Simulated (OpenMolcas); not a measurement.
# Ru³⁺ among point charges: CASSCF and CASPT2 levels and susceptibility, part 2 of 2

Aim: the splitting of the states of Ru³⁺ in the field of 6 point charges, its lowest levels with spin-orbit coupling and its magnetic susceptibility.

OpenMolcas 26.06; ANO-RCC-VDZP, DKH2, active space 5 electrons in 5 orbitals (4d), orbitals: per spin and parity. Surroundings: 6 point charges of -1.5 e arranged as a tetragonal octahedron (D4h), 1.85 Å from the ion, with the axial distance 2.072 Å. The steps go on from the part before.

### 7 CASPT2: IPEA 0.25, imaginary shift 0.1 (closed shells correlated: 4s 4p)

Input file a.inp:

```
>>> COPY JOB001 $Project.JobIph
&CASPT2
Multistate=1 1
Frozen=8 6
IPEA=0.25
Imaginary=0.1
MaxIter=60
WThr=0.0 0.3 0.05
PrWF=0.5
NoMix
>>> COPY JOB002 $Project.JobIph
&CASPT2
Multistate=24 1 2 3 4 5 6 7 8 9 10 11 12 13 14 15 16 17 18 19 20 21 22
23 24
NoMult
Frozen=8 6
IPEA=0.25
Imaginary=0.1
MaxIter=60
WThr=0.0 0.3 0.05
PrWF=0.5
NoMix
>>> COPY JOB003 $Project.JobIph
&CASPT2
Multistate=75 1 2 3 4 5 6 7 8 9 10 11 12 13 14 15 16 17 18 19 20 21 22
23 24 25 26 27 28 29 30 31 32 33 34 35 36 37 38 39 40 41 42 43 44 45 46
47 48 49 50 51 52 53 54 55 56 57 58 59 60 61 62 63 64 65 66 67 68 69 70
71 72 73 74 75
NoMult
Frozen=8 6
IPEA=0.25
Imaginary=0.1
MaxIter=60
WThr=0.0 0.3 0.05
PrWF=0.5
NoMix
```

On the command line:

```sh
$ OMP_NUM_THREADS=1 MOLCAS_MEM=1689 MOLCAS_PROJECT=a pymolcas a.inp > a.log
```

What it wrote:

```text
Orbital specifications:
      -----------------------

      Symmetry species                           1   2
                                                ag  au
      Frozen orbitals                            8   6
      Inactive orbitals                          1   3
      Active orbitals                            5   0
      Secondary orbitals                         7  13
      Deleted orbitals                           0   0
      Number of basis functions                 21  22
Type of calculation                        SS-CASPT2
      Fock operator                              state-specific
      IPEA shift                                 0.25
      Real shift                                 0.00
      Imaginary shift                            0.10
      The input orbitals will be transformed to quasi-canonical
Reference energy:       -4533.0413685336
      E2 (Non-variational):      -0.2484508442
      Shift correction:          -0.0001293436
      E2 (Variational):          -0.2485801878
      Total energy:           -4533.2899487214
      Residual norm:              0.0000002032
      Reference weight:           0.94851
      Contributions to the CASPT2 correlation energy
      Active & Virtual Only:         -0.0548008697
      One Inactive Excited:          -0.1241491241
      Two Inactive Excited:          -0.0695008504
::    CASPT2 Root  1     Total energy:  -4533.28994872
Orbital specifications:
      -----------------------

      Symmetry species                           1   2
                                                ag  au
      Frozen orbitals                            8   6
      Inactive orbitals                          1   3
      Active orbitals                            5   0
      Secondary orbitals                         7  13
      Deleted orbitals                           0   0
      Number of basis functions                 21  22
Type of calculation                        SS-CASPT2
      Fock operator                              state-specific
      IPEA shift                                 0.25
      Real shift                                 0.00
      Imaginary shift                            0.10
      The input orbitals will be transformed to quasi-canonical
Reference energy:       -4532.9563720835
      E2 (Non-variational):      -0.2575749481
      Shift correction:          -0.0001425778
      E2 (Variational):          -0.2577175259
      Total energy:           -4533.2140896094
      Residual norm:              0.0000001388
      Reference weight:           0.94657
      Contributions to the CASPT2 correlation energy
      Active & Virtual Only:         -0.0603583973
      One Inactive Excited:          -0.1236109220
      Two Inactive Excited:          -0.0736056288
Reference energy:       -4532.9544345166
      E2 (Non-variational):      -0.2590644529
      Shift correction:          -0.0001333192
      E2 (Variational):          -0.2591977721
      Total energy:           -4533.2136322887
      Residual norm:              0.0000007570
      Reference weight:           0.94578
      Contributions to the CASPT2 correlation energy
      Active & Virtual Only:         -0.0610519304
      One Inactive Excited:          -0.1245995277
      Two Inactive Excited:          -0.0734129949
::    CASPT2 Root  1     Total energy:  -4533.21408961
::    CASPT2 Root  2     Total energy:  -4533.21363229
::    CASPT2 Root  3     Total energy:  -4533.21363229
::    CASPT2 Root  4     Total energy:  -4533.19307273
::    CASPT2 Root  5     Total energy:  -4533.19307275
::    CASPT2 Root  6     Total energy:  -4533.18236034
::    CASPT2 Root  7     Total energy:  -4533.18077118
::    CASPT2 Root  8     Total energy:  -4533.17738496
::    CASPT2 Root  9     Total energy:  -4533.17637181
::    CASPT2 Root 10     Total energy:  -4533.17104409
::    CASPT2 Root 11     Total energy:  -4533.17104408
::    CASPT2 Root 12     Total energy:  -4533.16124973
::    CASPT2 Root 13     Total energy:  -4533.15990530
::    CASPT2 Root 14     Total energy:  -4533.15562515
::    CASPT2 Root 15     Total energy:  -4533.13286447
::    CASPT2 Root 16     Total energy:  -4533.13286447
::    CASPT2 Root 17     Total energy:  -4533.13133966
::    CASPT2 Root 18     Total energy:  -4533.10143030
::    CASPT2 Root 19     Total energy:  -4533.10143029
::    CASPT2 Root 20     Total energy:  -4533.09842114
::    CASPT2 Root 21     Total energy:  -4533.09567514
::    CASPT2 Root 22     Total energy:  -4533.08481386
::    CASPT2 Root 23     Total energy:  -4533.06090412
::    CASPT2 Root 24     Total energy:  -4533.06090408
Orbital specifications:
      -----------------------

      Symmetry species                           1   2
                                                ag  au
      Frozen orbitals                            8   6
      Inactive orbitals                          1   3
      Active orbitals                            5   0
      Secondary orbitals                         7  13
      Deleted orbitals                           0   0
      Number of basis functions                 21  22
Type of calculation                        SS-CASPT2
      Fock operator                              state-specific
      IPEA shift                                 0.25
      Real shift                                 0.00
      Imaginary shift                            0.10
      The input orbitals will be transformed to quasi-canonical
Reference energy:       -4532.9281879040
      E2 (Non-variational):      -0.2602734577
      Shift correction:          -0.0001398903
      E2 (Variational):          -0.2604133481
      Total energy:           -4533.1886012521
      Residual norm:              0.0000007464
      Reference weight:           0.94647
      Contributions to the CASPT2 correlation energy
      Active & Virtual Only:         -0.0616456362
      One Inactive Excited:          -0.1246093513
      Two Inactive Excited:          -0.0740184702
Reference energy:       -4532.9190512918
      E2 (Non-variational):      -0.2595376182
      Shift correction:          -0.0001395311
      E2 (Variational):          -0.2596771492
      Total energy:           -4533.1787284410
      Residual norm:              0.0000001695
      Reference weight:           0.94663
      Contributions to the CASPT2 correlation energy
      Active & Virtual Only:         -0.0604727675
      One Inactive Excited:          -0.1261680199
      Two Inactive Excited:          -0.0728968308
::    CASPT2 Root  1     Total energy:  -4533.18860125
::    CASPT2 Root  2     Total energy:  -4533.17872844
::    CASPT2 Root  3     Total energy:  -4533.17872844
::    CASPT2 Root  4     Total energy:  -4533.15669171
::    CASPT2 Root  5     Total energy:  -4533.15896506
::    CASPT2 Root  6     Total energy:  -4533.15629801
::    CASPT2 Root  7     Total energy:  -4533.15629801
::    CASPT2 Root  8     Total energy:  -4533.15505471
::    CASPT2 Root  9     Total energy:  -4533.14729355
::    CASPT2 Root 10     Total energy:  -4533.14729355
::    CASPT2 Root 11     Total energy:  -4533.14717798
::    CASPT2 Root 12     Total energy:  -4533.14485690
::    CASPT2 Root 13     Total energy:  -4533.13461370
::    CASPT2 Root 14     Total energy:  -4533.13461370
::    CASPT2 Root 15     Total energy:  -4533.12583536
::    CASPT2 Root 16     Total energy:  -4533.12830702
::    CASPT2 Root 17     Total energy:  -4533.12226457
::    CASPT2 Root 18     Total energy:  -4533.12433374
::    CASPT2 Root 19     Total energy:  -4533.12433374
::    CASPT2 Root 20     Total energy:  -4533.12360520
::    CASPT2 Root 21     Total energy:  -4533.11791278
::    CASPT2 Root 22     Total energy:  -4533.11791278
::    CASPT2 Root 23     Total energy:  -4533.11643380
::    CASPT2 Root 24     Total energy:  -4533.11143518
::    CASPT2 Root 25     Total energy:  -4533.10447207
::    CASPT2 Root 26     Total energy:  -4533.10229358
::    CASPT2 Root 27     Total energy:  -4533.09835764
::    CASPT2 Root 28     Total energy:  -4533.09835764
::    CASPT2 Root 29     Total energy:  -4533.10018447
::    CASPT2 Root 30     Total energy:  -4533.09221254
```

This run took 3.7 s in all on 1 thread, shared host.

SS-CASPT2: lowest energy less the reference's lowest, -0.2486 hartree; reference weights 0.934 to 0.949.

Spin-free states, with their symmetry labels:

```csv
state,degeneracy,E (cm-1),free-ion L (%)
6A1,1,0,S (100)
4A2,1,16649,G (62)
4E,2,16750,G (58)
4E,2,21262,G (76)
2B2,1,22243,I (35)
4B1,1,23613,G (94)
4B2,1,23962,G (98)
2E,2,24410,I (43)
4A1,1,24705,G (99)
4A1,1,24927,G (100)
4E,2,26097,D (67)
4B1,1,28246,D (89)
4B2,1,28541,D (94)
2B1,1,28748,I (63)
2A2,1,29247,I (66)
2E,2,29333,I (58)
4A1,1,29481,D (99)
2B2,1,29606,I (58)
2E,2,31309,I (61)
2A1,1,31335,I (60)
2B1,1,31844,I (53)
2E,2,34092,F (37)
4E,2,34476,P (61)
4A2,1,34811,P (57)
```

With spin-orbit coupling:

```csv
E (cm-1),Degeneracy,Label,2S+1,g
0,2,E1/2,6,2.00 5.99 5.99
5,2,E3/2,6,0.35 0.35 5.97
17,2,E3/2,6,0.35 0.35 9.96
16120,2,E1/2,4,3.72 3.95 3.95
16130,2,E3/2,4,2.12 2.61 2.61
16550,2,E1/2,4,0.93 2.38 2.38
16710,2,E3/2,4,0.30 0.30 0.44
17160,2,E3/2,4,0.10 2.22 2.22
17200,2,E1/2,4,0.87 2.37 2.37
20580,2,E3/2,4,0.03 1.27 1.27
20840,2,E3/2,4,2.30 2.30 4.18
21140,2,E1/2,4,0.59 0.59 2.56
21840,2,E1/2,4,0.05 0.05 6.86
22630,2,E3/2,2,0.52 2.77 2.77
23480,2,E1/2,4,0.22 0.22 4.91
23540,2,E3/2,4,1.53 3.61 3.61
23730,2,E3/2,4,1.56 4.34 4.34
23900,2,E1/2,4,0.06 0.06 5.80
24570,2,E1/2,4,1.09 3.15 3.15
24590,2,E3/2,4,0.04 0.04 6.14
24780,2,E3/2,2,1.22 1.22 2.93
24800,2,E1/2,4,2.04 3.68 3.68
24970,2,E3/2,4,0.18 0.18 5.42
25340,2,E1/2,2,0.08 0.14 0.14
```

Powder χT (cm³ K/mol): 3.36 at 2 K, 3.96 at 5 K, 4.20 at 10 K, 4.31 at 20 K, 4.35 at 50 K, 4.36 at 100 K, 4.36 at 150 K, 4.36 at 200 K, 4.36 at 250 K, 4.36 at 300 K.

### 8 The methods side by side

A. CASSCF
B. SS-CASPT2, IPEA 0.25, imaginary shift 0.1 (closed shells correlated: 4s 4p)

```
method  ground state  first gap with spin-orbit (cm-1)  χT at 300 K
     A           6A1                               4.4         4.37
     B           6A1                               5.2         4.36
```

### 9 Outcome

This closing draws on all 2 parts.

```
                 quantity                                                                        value
                   method  SS-CASPT2, IPEA 0.25, imaginary shift 0.1 (closed shells correlated: 4s 4p)
   spin-free ground state                                              6A1, 1-fold in its orbital part
             lowest level                                            2-fold E1/2, g = 2.00, 5.99, 5.99
               next level                                                                     5.2 cm⁻¹
              χT at 300 K                                                               4.36 cm³ K/mol
effective moment at 300 K                                                                      5.91 μB
```

Cost by method:

```
                                              method  time of its own steps  time with the reference
                                           A. CASSCF                   17 s                     17 s
B. SS-CASPT2, IPEA 0.25, imaginary shift 0.1, +4s 4p                  3.7 s                     21 s
```

Times are of one thread on a shared host.

In words: The spin-free ground state (6A1) comes to 100 % from free-ion S terms and keeps the highest spin of the shell. χT at 300 K is 4.36, against 4.39 cm³ K/mol for the spin alone, as a half-filled shell (L = 0) has no orbital moment. An active space of the d shell alone favours high spin; real ions in strong fields can be low spin. The field of point charges can differ much from that of real complexes. With metal d orbitals alone active, the gaps between spin states are rough; where two lie within a few thousand cm-1, their order is open. This is an electrostatic model: the charges have no orbitals.
